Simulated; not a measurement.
# Dy3Br: from a guess to a relaxed structure, part 3 of 3

Where does this trial cell of Dy3Br go when cell and atoms are let free?

DFT PBE, scalar-relativistic, plane waves, PAW; 4f electrons in the core of a trivalent norm-conserving potential. The steps go on from the part before.

### Step 4. Relaxation on the finer mesh

The end of the coarse run is made exact in the group found at a tolerance of 0.06 Å and reduced to its primitive cell.

input.yaml

```yaml
crystal:
  lattice:
    - [1.9146641969, -2.982046618, 0.0]
    - [1.9146641969, 2.982046618, 0.0]
    - [0.0, 0.0, 10.3530380497]
  atoms:
    - { symbol: Dy, position: [0.5, 0.5, 0.7674849846] }
    - { symbol: Dy, position: [0.0, 0.0, 0.5] }
    - { symbol: Dy, position: [0.5, 0.5, 0.2325150154] }
    - { symbol: Br, position: [0.0, 0.0, 0.0] }
basis:
  ecutwfc: 630
kpoints:
  mp_grid: { grid: [14, 14, 6] }
hamiltonian:
  xc: pbe
  pseudopotentials:
    kind: paw
    paw: { Dy: "pseudopotentials/pbe/nc/lanthanide_3plus/Dy.nc.paw" }
scf:
  occupations: { method: gaussian, width: 0.1 }
output:
  forces: true
  stress: true
  eigenvalues: true
  write_density: true
  write_potential: true
  elf: true
  volumetric_format: npy
relax:
  adjacent_minimum: "off"
  f_tol: 0.01
  max_steps: 80
  cell: { stress_tol: 0.05 }
```

Started as:

```bash
$ dft run input.yaml --threads 1 --pin off --max-ram 2560MiB --backend cpu --events-out ev --progress --plain --runs-dir out
```

What it wrote:

```text
Warning: RAYON_NUM_THREADS=1 ignored (pool sized by the plan → 1); use --threads N
Dy: read from a norm-conserving record beside PAW files; such a site has no one-centre terms, and under a hybrid no exact exchange with its core (scaled_semilocal), whatever hamiltonian.pseudopotentials.frozen_core_exchange says
Engine: dft, aarch64-unknown-linux-gnu
Pseudopotentials: kind: paw
Pseudopotential: Dy, nc, valence charge 11, recommended cutoff 625.861884 eV (normal), <dir>
Pseudopotential: Br, paw, valence charge 7, recommended cutoff 420 eV (normal), Br.paw
Functional definition: PBE
  parameter kappa = 0.804
  parameter beta = 0.06672455060314922
  exchange = pbe_x(kappa = kappa, mu = beta*pi^2/3)
  correlation = pbe_c(beta = beta)
Crystal: 4 atoms, lattice volume = 118.224 Å³
Basis set: ecut = 630 eV, 4233 PW (Γ), exchange–correlation on 60×60×180 points (8 copies of the dense FFT grid, shifted against one another)
Bands: 24, of which v1, the nominal top of the filled ones, is band 20 counted from 1 (19 counted from 0)
Symmetry: 8 space group operations
Space group: Cmmm (ITA 65), of the structure as read, at distance tolerance 4.9e-5 Å
k-points: 228 of 1176
Non-local potential: Dy, projectors of the file, l = 0: 2, l = 1: 2, l = 2: 2, l = 3: 1
Non-local potential: Br, projectors of the file, l = 0: 2, l = 1: 2, l = 2: 2
PAW form: soft (Blöchl's): semilocal exchange-correlation on the pseudo side does not see the compensation charge
PAW one-centre angular grid: Br, 110 points (default); XC on 64 Gauss nodes
Initial density: superposition of atomic densities (chi_scale 0.1, normalization cell, long waves 92 % of neutral atoms (reshape's long-wave potential 1.92 eV rms, cloud 3.12 Å wide))
Initial wavefunctions: pseudopotential atomic-orbital guess
Functional: x = pbe(κ = 0.804, μ = 0.2195149727645171), c = pbe(β = 0.06672455060314922)
SCF iter   1: F=—  HF=-6345.423806 eV  |F-HF|=—  |Δ(HF+E_count)|=         —  Δρ=1.35e-1  dr2=2.99e2  ethr=3.10e-3  ⟨swp⟩=8.3  Hψ=30581  notcnv=0
preconditioner: auto → Kerker (q_TF=auto, 2.277 Å⁻¹)  [metal: Δε(μ)=0.008 eV  Ē_g=3.976 eV  σ=0.100 eV  W_gap=0.05  n_scr=24 (ndim 8)  ℏωp=13.7 eV  f_vac=0.000  D(μ)=5.30/eV (n_scr^D=50)]
SCF iter   2: F=—  HF=-6330.904068 eV  |F-HF|=—  |Δ(HF+E_count)|=    1.45e1  Δρ=3.16e-2  dr2=1.76e1  ethr=3.10e-3  ⟨swp⟩=6.6  Hψ=17998  notcnv=0  defer=3
SCF iter   3: F=—  HF=-6329.692220 eV  |F-HF|=—  |Δ(HF+E_count)|=    1.21e0  Δρ=2.10e-2  dr2=7.40e0  ethr=3.10e-3  ⟨swp⟩=5.0  Hψ=13006  notcnv=0  defer=26
SCF iter   4: F=—  HF=-6328.634487 eV  |F-HF|=—  |Δ(HF+E_count)|=    1.06e0  Δρ=1.07e-2  dr2=1.81e0  ethr=3.10e-3  ⟨swp⟩=5.6  Hψ=13429  notcnv=0  defer=31
SCF iter   5: F=—  HF=-6328.302705 eV  |F-HF|=—  |Δ(HF+E_count)|=   3.32e-1  Δρ=6.13e-3  dr2=2.47e-1  ethr=3.10e-3  ⟨swp⟩=5.0  Hψ=11531  notcnv=0  defer=27
SCF iter   6: F=—  HF=-6328.253642 eV  |F-HF|=—  |Δ(HF+E_count)|=   4.91e-2  Δρ=2.21e-3  dr2=6.81e-2  ethr=6.19e-4  ⟨swp⟩=4.3  Hψ=11881  notcnv=0  defer=26
SCF iter   7: F=—  HF=-6328.242965 eV  |F-HF|=—  |Δ(HF+E_count)|=   1.07e-2  Δρ=7.73e-4  dr2=1.76e-3  ethr=1.70e-4  ⟨swp⟩=3.4  Hψ=10129  notcnv=0  defer=18
SCF iter   8: F=—  HF=-6328.243109 eV  |F-HF|=—  |Δ(HF+E_count)|=   1.43e-4  Δρ=1.72e-4  dr2=6.14e-5  ethr=4.39e-6  ⟨swp⟩=3.5  Hψ=13764  notcnv=0  defer=18
SCF iter   9: F=—  HF=-6328.243266 eV  |F-HF|=—  |Δ(HF+E_count)|=   1.58e-4  Δρ=5.72e-5  dr2=1.11e-5  ethr=1.53e-7  ⟨swp⟩=3.5  Hψ=12359  notcnv=0  defer=15
SCF iter  10: F=—  HF=-6328.243265 eV  |F-HF|=—  |Δ(HF+E_count)|=   1.70e-6  Δρ=1.17e-5  dr2=3.22e-7  ethr=2.79e-8  ⟨swp⟩=3.0  Hψ=9389  notcnv=0  defer=14
SCF iter  11: F=-6328.243265 eV  HF=-6328.243265 eV  |F-HF|=2.87e-8  |Δ(HF+E_count)|=   2.82e-8  Δρ=3.26e-6  dr2=3.97e-8  ethr=2.50e-10  ⟨swp⟩=28.3  Hψ=77331  notcnv=0
SCF 1 converged in 11 iterations: F = -6328.243265 eV  dr2 = 3.97e-8
  Residual-converged pass: ⟨swp⟩=1.0  Hψ=6394  notcnv=0  max |occ|·‖R‖ = 7.1e-9 eV (tolerance 1.0e-8 eV)  dr2=3.97e-8  dr2_onsite=1.25e-10  max |Δocc| = 2.6e-10
relax step   1: F+E_penalty+E_count = -6328.24326478 eV  Δ(F+E_penalty+E_count) = +0.000e0 eV  max|allowed force component| = 2.817e-2 eV/Å  Δτ_max = 0.0000 Å  P = -0.034 GPa  Ω = 118.224 Å³  (11 SCF iters, dr2 threshold 1.00e-7 eV, accepted)
Crystal: 4 atoms, lattice volume = 118.096 Å³
Basis set: ecut = 630 eV, 4225 PW (Γ), exchange–correlation on 60×60×180 points (8 copies of the dense FFT grid, shifted against one another)
Initial density: handed on by an earlier stage of this run
Initial wavefunctions: those handed on with the density
iter 1 solved again at ethr=4.67e-5 eV; its pass at ethr=3.10e-3 eV (dr2=1.87e-2 eV) is discarded
SCF iter   1: F=—  HF=-6328.244778 eV  |F-HF|=—  |Δ(HF+E_count)|=         —  Δρ=1.12e-3  dr2=1.90e-2  ethr=4.67e-5  ⟨swp⟩=1.5  Hψ=32231  notcnv=0
preconditioner: auto → Kerker (q_TF=auto, 2.278 Å⁻¹)  [metal: Δε(μ)=0.003 eV  Ē_g=3.846 eV  σ=0.100 eV  W_gap=0.02  n_scr=24 (ndim 8)  ℏωp=12.8 eV  f_vac=0.000  D(μ)=5.61/eV (n_scr^D=50)]
SCF iter   2: F=—  HF=-6328.243708 eV  |F-HF|=—  |Δ(HF+E_count)|=   1.07e-3  Δρ=4.25e-4  dr2=2.59e-3  ethr=4.67e-5  ⟨swp⟩=2.0  Hψ=6889  notcnv=0
SCF iter   3: F=—  HF=-6328.243431 eV  |F-HF|=—  |Δ(HF+E_count)|=   2.77e-4  Δρ=1.67e-4  dr2=3.56e-4  ethr=6.49e-6  ⟨swp⟩=1.9  Hψ=8219  notcnv=0
SCF iter   4: F=—  HF=-6328.243385 eV  |F-HF|=—  |Δ(HF+E_count)|=   4.63e-5  Δρ=7.95e-5  dr2=2.35e-5  ethr=8.91e-7  ⟨swp⟩=2.8  Hψ=9070  notcnv=0
SCF iter   5: F=—  HF=-6328.243521 eV  |F-HF|=—  |Δ(HF+E_count)|=   1.37e-4  Δρ=3.68e-5  dr2=1.15e-5  ethr=5.88e-8  ⟨swp⟩=3.0  Hψ=10479  notcnv=0
SCF iter   6: F=—  HF=-6328.243520 eV  |F-HF|=—  |Δ(HF+E_count)|=   1.02e-6  Δρ=1.89e-5  dr2=3.57e-6  ethr=2.86e-8  ⟨swp⟩=1.9  Hψ=7281  notcnv=0
SCF iter   7: F=—  HF=-6328.243520 eV  |F-HF|=—  |Δ(HF+E_count)|=   2.02e-7  Δρ=5.15e-6  dr2=8.59e-8  ethr=8.92e-9  ⟨swp⟩=2.1  Hψ=7718  notcnv=0
SCF iter   8: F=-6328.243520 eV  HF=-6328.243520 eV  |F-HF|=2.19e-9  |Δ(HF+E_count)|=   2.23e-8  Δρ=1.15e-6  dr2=3.24e-9  ethr=1.24e-10  ⟨swp⟩=19.8  Hψ=60136  notcnv=0
SCF 2 converged in 8 iterations: F = -6328.243520 eV  dr2 = 3.24e-9
relax step   2: F+E_penalty+E_count = -6328.24352021 eV  Δ(F+E_penalty+E_count) = -2.554e-4 eV  max|allowed force component| = 1.402e-2 eV/Å  Δτ_max = 0.0088 Å  P = +0.040 GPa  Ω = 118.096 Å³  energy of the carried Pulay correction = +6.551e-5 eV  (8 SCF iters, dr2 threshold 4.96e-8 eV, accepted)
Crystal: 4 atoms, lattice volume = 118.175 Å³
iter 1 solved again at ethr=5.14e-6 eV; its pass at ethr=3.10e-3 eV (dr2=2.05e-3 eV) is discarded
SCF iter   1: F=—  HF=-6328.243552 eV  |F-HF|=—  |Δ(HF+E_count)|=         —  Δρ=3.61e-4  dr2=2.09e-3  ethr=5.14e-6  ⟨swp⟩=1.7  Hψ=32328  notcnv=0
preconditioner: auto → Kerker (q_TF=auto, 2.278 Å⁻¹)  [metal: Δε(μ)=0.004 eV  Ē_g=3.848 eV  σ=0.100 eV  W_gap=0.02  n_scr=24 (ndim 8)  ℏωp=12.8 eV  f_vac=0.000  D(μ)=5.53/eV (n_scr^D=50)]
SCF iter   2: F=—  HF=-6328.243430 eV  |F-HF|=—  |Δ(HF+E_count)|=   1.23e-4  Δρ=1.40e-4  dr2=3.12e-4  ethr=5.14e-6  ⟨swp⟩=2.0  Hψ=6378  notcnv=0
SCF iter   3: F=—  HF=-6328.243402 eV  |F-HF|=—  |Δ(HF+E_count)|=   2.74e-5  Δρ=5.21e-5  dr2=3.04e-5  ethr=7.80e-7  ⟨swp⟩=2.0  Hψ=7748  notcnv=0
SCF iter   4: F=—  HF=-6328.243395 eV  |F-HF|=—  |Δ(HF+E_count)|=   7.45e-6  Δρ=2.22e-5  dr2=3.52e-6  ethr=7.61e-8  ⟨swp⟩=2.7  Hψ=10189  notcnv=0
SCF iter   5: F=—  HF=-6328.243534 eV  |F-HF|=—  |Δ(HF+E_count)|=   1.39e-4  Δρ=1.08e-5  dr2=2.47e-7  ethr=8.79e-9  ⟨swp⟩=2.8  Hψ=10135  notcnv=0
SCF iter   6: F=—  HF=-6328.243534 eV  |F-HF|=—  |Δ(HF+E_count)|=   4.27e-8  Δρ=4.48e-6  dr2=2.89e-8  ethr=6.18e-10  ⟨swp⟩=3.3  Hψ=12397  notcnv=0
SCF iter   7: F=-6328.243534 eV  HF=-6328.243534 eV  |F-HF|=8.76e-10  |Δ(HF+E_count)|=  1.03e-10  Δρ=1.07e-6  dr2=2.76e-9  ethr=3.07e-11  ⟨swp⟩=17.9  Hψ=55440  notcnv=0
SCF 3 converged in 7 iterations: F = -6328.243534 eV  dr2 = 2.76e-9
relax step   3: F+E_penalty+E_count = -6328.24353417 eV  Δ(F+E_penalty+E_count) = -1.397e-5 eV  max|allowed force component| = 4.105e-4 eV/Å  Δτ_max = 0.0028 Å  P = +0.004 GPa  Ω = 118.175 Å³  energy of the carried Pulay correction = +2.493e-5 eV  (7 SCF iters, dr2 threshold 1.23e-8 eV, accepted)
Initial wavefunctions: pseudopotential atomic-orbital guess (no wavefunctions were taken with the density)
iter 1 solved again at ethr=9.45e-7 eV; its pass at ethr=3.10e-3 eV (dr2=3.78e-4 eV) is discarded
SCF iter   1: F=—  HF=-6328.243376 eV  |F-HF|=—  |Δ(HF+E_count)|=         —  Δρ=4.05e-6  dr2=1.23e-8  ethr=9.45e-7  ⟨swp⟩=5.9  Hψ=55068  notcnv=0
eigensolver tolerance schedule: the retry pair's looser diagonalisation over-reported the residual by 30607.68 of it (diagonalisation noise at an unbounded share of the residual, at the tolerance the schedule requests for it); recorded, not acted on — ethr = c·dr2/N_el stays at c = 1.0e-1
preconditioner: auto → Kerker (q_TF=auto, 2.278 Å⁻¹)  [metal: Δε(μ)=0.001 eV  Ē_g=3.849 eV  σ=0.100 eV  W_gap=0.01  n_scr=24 (ndim 8)  ℏωp=12.8 eV  f_vac=0.000  D(μ)=5.55/eV (n_scr^D=50)]
SCF iter   2: F=—  HF=-6328.243514 eV  |F-HF|=—  |Δ(HF+E_count)|=   1.38e-4  Δρ=2.21e-6  dr2=1.82e-9  ethr=3.09e-11  ⟨swp⟩=6.4  Hψ=23896  notcnv=0
SCF iter   3: F=—  HF=-6328.243514 eV  |F-HF|=—  |Δ(HF+E_count)|=  9.14e-10  Δρ=1.11e-6  dr2=5.71e-10  ethr=4.55e-12  ⟨swp⟩=2.5  Hψ=8382  notcnv=0
SCF iter   4: F=—  HF=-6328.243514 eV  |F-HF|=—  |Δ(HF+E_count)|=  3.54e-10  Δρ=2.36e-7  dr2=7.40e-11  ethr=1.43e-12  ⟨swp⟩=2.9  Hψ=11549  notcnv=0
SCF iter   5: F=-6328.243514 eV  HF=-6328.243514 eV  |F-HF|=1.73e-11  |Δ(HF+E_count)|=  1.82e-12  Δρ=1.41e-7  dr2=2.98e-11  ethr=1.00e-12  ⟨swp⟩=13.0  Hψ=39186  notcnv=0
SCF 4 converged in 5 iterations: F = -6328.243514 eV  dr2 = 2.98e-11
relax step   4: F+E_penalty+E_count = -6328.24351437 eV  Δ(F+E_penalty+E_count) = +1.980e-5 eV  max|allowed force component| = 3.853e-4 eV/Å  Δτ_max = 0.0000 Å  P = +0.004 GPa  Ω = 118.175 Å³  stress off target by 1.27e-2 GPa  SCF on the basis re-selected at this cell (its energy is not comparable with the rows above)  (5 SCF iters)
basis re-selected at this cell: Δ(F+E_penalty+E_count) = +1.980e-5 eV, ΔP = -0.000 GPa vs the last step (what re-selecting the basis moved, of the pressure what is left beyond the Pulay correction that the steps carried, after the strain that the cell walked since its last selection, with what the two solves' SCF thresholds leave and, on support functions, any second-order correction that the steps lacked; it is no measure of the basis error at this ecutwfc). This SCF's stress stands 1.27e-2 GPa from its target on what of the cell is left free (relax.cell.stress_tol is 5.00e-2 GPa) and its largest allowed force component is 3.85e-4 eV/Å (relax.f_tol is 1.00e-2 eV/Å): within both
SCF converged after 5 iterations
Free energy (F): -6328.243514 eV
Harris-Foulkes:  -6328.243514 eV  (|F-HF|=1.73e-11)
Internal energy: -6328.215768 eV  (E = F + TS)
E sigma→0 (E₀):  -6328.229641 eV
Entropy (-TS):   -0.027747 eV (-6.937 meV/atom)
Fermi energy:    10.307324 eV
--- Per-component energies (eV) ---
  E_band       = -382.147441
  E_kinetic    = 995.490841
  E_local      = -1877.476199  (includes V_loc(G=0)·N_el)
  E_nonlocal   = 141.813655
  E_hartree    = 537.268837
  E_xc         = -1156.642004
  E_vxc        = -704.789826  (∫ρ·V_xc dr)
  E_paw        = -2246.775991  (= ΣΔE_a)
  E_vpaw       = -11.723654  (= ΣTr[D̂ρ^β])
  E_aug_tail   = -0.000000  (compensation charges beyond the density's cutoff)
  E_ewald      = -2721.894907
  E_smearing   = -0.027747  (= −TS)
  E_closure    = 0.000000  (closes the sum)
  Σ components = -6328.243514   (vs F -6328.243514, Δ=0.00e0)
--- Forces (eV/Å), atoms counted from 1 ---
  atom   1  Dy     0.00000000     0.00000000    -0.00038533
  atom   2  Dy    -0.00000000     0.00000000     0.00000000
  atom   3  Dy    -0.00000000    -0.00000000     0.00038533
  atom   4  Br     0.00000000    -0.00000000     0.00000000
  max |Σ_I F_I| component: 5.42e-20 eV/Å
--- Stress (GPa, compression-positive) ---
        0.012673       0.000000      -0.000000
        0.000000       0.002412      -0.000000
       -0.000000      -0.000000      -0.004224
  P = ⅓ Tr σ = 0.0036 GPa (0.036 kbar)
--- Band table (eV; the first three rows and the last of 228) ---
  k-point 0: bands = ["-37.8826", "-37.8814", "-37.2455", "-13.8843", "-13.8266", "-13.4475", "-13.4324", "-13.3573", "-13.3566", "-13.0034", "-12.8284", "-12.7641", "-7.2608", "3.4336", "5.6728", "6.0479", "6.9554", "7.8237", "8.0670", "10.8649", "11.1856", "11.2679", "11.4388", "11.5049"]
  k-point 1: bands = ["-37.8826", "-37.8815", "-37.2455", "-13.8936", "-13.8162", "-13.4472", "-13.4328", "-13.3573", "-13.3567", "-13.0047", "-12.8284", "-12.7641", "-7.2605", "3.4135", "5.7741", "6.0472", "6.9554", "7.5441", "8.2502", "10.8772", "11.0108", "11.2448", "11.4610", "11.7144"]
  k-point 2: bands = ["-37.8825", "-37.8815", "-37.2455", "-13.9070", "-13.8006", "-13.4464", "-13.4336", "-13.3572", "-13.3568", "-13.0071", "-12.8284", "-12.7642", "-7.2600", "3.3753", "6.0313", "6.0458", "6.9554", "7.1347", "8.4126", "10.8215", "10.9066", "11.1950", "11.4897", "11.9805"]
  k-point 227: bands = ["-37.8465", "-37.8459", "-37.2098", "-13.8344", "-13.8272", "-13.7977", "-13.7164", "-13.5980", "-13.5839", "-13.2262", "-12.9758", "-12.9592", "-6.6132", "3.4452", "4.4740", "5.0700", "8.6663", "8.9840", "9.0000", "9.4059", "9.5565", "11.0961", "11.1517", "11.3170"]
--- Relaxed structure (3 steps of the walk, 3 accepted, 1 SCFs on fresh bases) ---
  F+E_penalty+E_count = -6328.24351437 eV   max|allowed force component| = 3.853e-4 eV/Å   (the final SCF, on the basis selected at the relaxed cell)
  cell:  # Å, volume = 118.1750 Å³
    - [1.9142430318456654, -2.9848591091706114, 3.1704733304446844e-20]
    - [1.9142430318456654, 2.9848591091706114, -3.170473330444054e-20]
    - [1.7063022730416886e-32, -1.100721592597509e-19, 10.341290788725551]
  atoms:
    - { symbol: Dy, position: [0.5, 0.5, 0.7669051109169428] }
    - { symbol: Dy, position: [1.504632769052528e-36, -3.009265538105056e-36, 0.5] }
    - { symbol: Dy, position: [0.5, 0.5, 0.2330948890830572] }
    - { symbol: Br, position: [-8.331496753578408e-37, -7.3854396312837855e-37, -3.891112104183353e-73] }
```

Run time: 6.5 min. Hardware: 1 thread of Arm Neoverse V1, shared host; peak memory 1.1 GiB.

Relaxation path:

| step | E - E(step 1) (eV/cell) | largest force component (eV/Å) | pressure (GPa) | volume (Å³) |
| --- | --- | --- | --- | --- |
| 1 | 0.0000 | 0.0282 | -0.03 | 118.22 |
| 2 | -0.0003 | 0.0140 | 0.04 | 118.10 |
| 3 | -0.0003 | 0.0004 | 0.00 | 118.18 |
| 4 | -0.0002 | 0.0004 | 0.00 | 118.18 |

Step 1 is the start. Step 4 repeats the geometry before it on a plane-wave basis chosen anew for that cell, so its energy need not be comparable with the rows above.

Lengths and angles in the start's conventional setting:

|  | before | after | change |
| --- | --- | --- | --- |
| a (Å) | 3.829 | 3.828 | 0.0 % |
| b (Å) | 5.964 | 5.970 | +0.1 % |
| c (Å) | 10.353 | 10.341 | -0.1 % |
| volume (Å³/atom) | 29.56 | 29.54 | 0.0 % |
| shortest distance (Å) | 3.076 | 3.078 | +0.1 % |
| space group (0.01 Å) | Cmmm | Cmmm | same |

Forces and stress were held to the start's 8 operations: a distortion of lower symmetry was not tested.

Axes a, b and c in the maps are those of this run's conventional cell (a, b, c = 3.828, 5.970, 10.341 Å).

Density in a lattice plane of the grid's cell (edges 3.83 and 10.34 Å, at 0.000 of the third edge), which holds Dy and Br.

Ten even steps from ' ' (0.06 e/Å³) to '@' (2.79 e/Å³):
```
----..      ..--
....          ..
      ::==::    
    ..@@##@@..  
    ::@@--@@::  
      ==##==    
                
..              
@@##..      ..##
::@@::      ::@@
@@##..      ..##
..              
                
      ==##==    
    ::@@--@@::  
    ..@@##@@..  
      ::==::    
....          ..
----..      ..--
  --::      ::--
```
Columns run along the first of these edges and rows up along the second, over one cell in 8 and 20 even steps from the bottom left corner. Atoms in the plane (fractional): Dy at (0.50, 0.77), Dy at (0.00, 0.50), Dy at (0.50, 0.23), Br at (0.00, 0.00).

ELF in the same plane.

Values, 12 rows by 6 columns:
```
0.84 0.80 0.28 0.05 0.28 0.80
0.19 0.08 0.61 0.85 0.61 0.08
0.48 0.20 0.85 0.06 0.85 0.20
0.37 0.17 0.14 0.46 0.14 0.17
0.72 0.37 0.19 0.52 0.19 0.37
0.00 0.85 0.19 0.47 0.19 0.85
0.72 0.37 0.19 0.52 0.19 0.37
0.37 0.17 0.14 0.46 0.14 0.17
0.48 0.20 0.85 0.06 0.85 0.20
0.19 0.08 0.61 0.85 0.61 0.08
0.84 0.80 0.28 0.05 0.28 0.80
0.02 0.70 0.70 0.06 0.70 0.70
```
Columns run along the first of these edges and rows up along the second, over one cell in 6 and 12 even steps from the bottom left corner. Atoms in the plane (fractional): Dy at (0.50, 0.77), Dy at (0.00, 0.50), Dy at (0.50, 0.23), Br at (0.00, 0.00).

Both are smooth fields of the valence electrons: close to the nuclei they are not physical.

The highest ELF values outside the cores: 0.89 in the shell around Br, 0.8 Å from Br; 0.70 between the atoms, 2.1 Å from Dy.

### Step 5. A further run, with the input changed

input.yaml

```yaml
crystal:
  lattice:
    - [1.9142430318, -2.9848591092, 0.0]
    - [1.9142430318, 2.9848591092, 0.0]
    - [0.0, 0.0, 10.3412907887]
  atoms:
    - { symbol: Dy, position: [0.5, 0.5, 0.7669051109] }
    - { symbol: Dy, position: [0.0, 0.0, 0.5] }
    - { symbol: Dy, position: [0.5, 0.5, 0.2330948891] }
    - { symbol: Br, position: [0.0, 0.0, 0.0] }
basis:
  ecutwfc: 630
kpoints:
  mp_grid: { grid: [14, 13, 7] }
hamiltonian:
  xc: pbe
  pseudopotentials:
    kind: paw
    paw: { Dy: "pseudopotentials/pbe/nc/lanthanide_3plus/Dy.nc.paw" }
scf:
  occupations: { method: gaussian, width: 0.1 }
  max_iter: 50
output:
  forces: true
  eigenvalues: true
  stress: true
```

Started as:

```bash
$ dft run input.yaml --threads 1 --pin off --max-ram 2560MiB --backend cpu --events-out ev --progress --plain --runs-dir out
```

What it wrote, cut to the lines that bear on the results:

```text
Warning: crystal.symmetry: narrowed to the stabiliser of the k-point mesh — unitary ops 8 → 4; excluded 4 operations that carry a point of the 14×13×7 mesh (shift [0, 0, 0]) off the mesh (the run samples exactly the mesh kpoints.mp_grid names, as under crystal.symmetry.detect: false, and [...]
Warning: RAYON_NUM_THREADS=1 ignored (pool sized by the plan → 1); use --threads N
Dy: read from a norm-conserving record beside PAW files; such a site has no one-centre terms, and under a hybrid no exact exchange with its core (scaled_semilocal), whatever hamiltonian.pseudopotentials.frozen_core_exchange says
[...]
E sigma→0 (E₀):  -6328.229891 eV
Entropy (-TS):   -0.027826 eV (-6.957 meV/atom)
Fermi energy:    10.308141 eV
[...]
--- Forces (eV/Å), atoms counted from 1 ---
  atom   1  Dy     0.00000000     0.00000000    -0.00148322
  atom   2  Dy     0.00000000    -0.00000000     0.00000000
  atom   3  Dy    -0.00000000    -0.00000000     0.00148322
  atom   4  Br    -0.00000000     0.00000000     0.00000000
[...]
--- Stress (GPa, compression-positive) ---
       -0.015873       0.004537      -0.000000
        0.004537       0.010715      -0.000000
       -0.000000      -0.000000      -0.006965
  P = ⅓ Tr σ = -0.0040 GPa (-0.040 kbar)
--- Band table (eV; the first three rows and the last of 368) ---
[... band rows left out ...]
[...]
```

It took 2.6 min on 1 thread of Arm Neoverse V1, shared host; peak memory 1.3 GiB.

### Step 6. A look at that input

This run ends as converged, with warnings (mixed paw set, symmetry narrowed by mesh). Its log warns: «crystal.symmetry: narrowed to the stabiliser of the k-point mesh — unitary ops 8 → 4; excluded 4 operations that carry a point of the 14×13×7 mesh (shift [0, 0 ...»

The suspect setting: kpoints.mp_grid.grid is [14, 13, 7]. The risk: uneven k-mesh. No harm here: the energy lies within 1 meV an atom of the sound run's.

The way back: set kpoints.mp_grid.grid to [14, 14, 6].

| run | ending | energy change | pressure (GPa) | gap (eV) | force (eV/Å) | cycles | time |
| --- | --- | --- | --- | --- | --- | --- | --- |
| step 4 | converged | 0 | 0.0 | 0.00 | 0.00 | - | 6.5 min |
| altered | converged | -0.1 meV/atom | 0.0 | 0.00 | 0.00 | 11 | 2.6 min |

Changing the k-point mesh hardly moves the energy: -0.1 meV/atom.

### Step 7. Results

The summary covers parts 1 to 3. Changes of volume or cell count from the first structure of part 1.

| quantity | value |
| --- | --- |
| symmetry at the end (tolerance 0.05 Å) | space group Cmmm (No. 65) |
| conventional cell | a = 3.828 Å, b = 5.970 Å, c = 10.341 Å, α = 90.00°, β = 90.00°, γ = 90.00° |
| volume | 29.54 Å³/atom |
| energy over the elements | -0.40 eV/atom |
| gap on the mesh | none (metal) |

**Reading.** The space group Cmmm (No. 65) is kept, and the volume per atom grows by 5.1 % from the first guess. It lies below the elements, which doesn't yet make it stable: competing phases were not computed in this session. No finished test with a distortion of lower symmetry is shown, so the end may be a saddle point. The runs treat Dy without spin-orbit coupling. The lanthanide's 4f electrons sit in the core of its potential, so it is trivalent by construction and shows no f bands or moments.

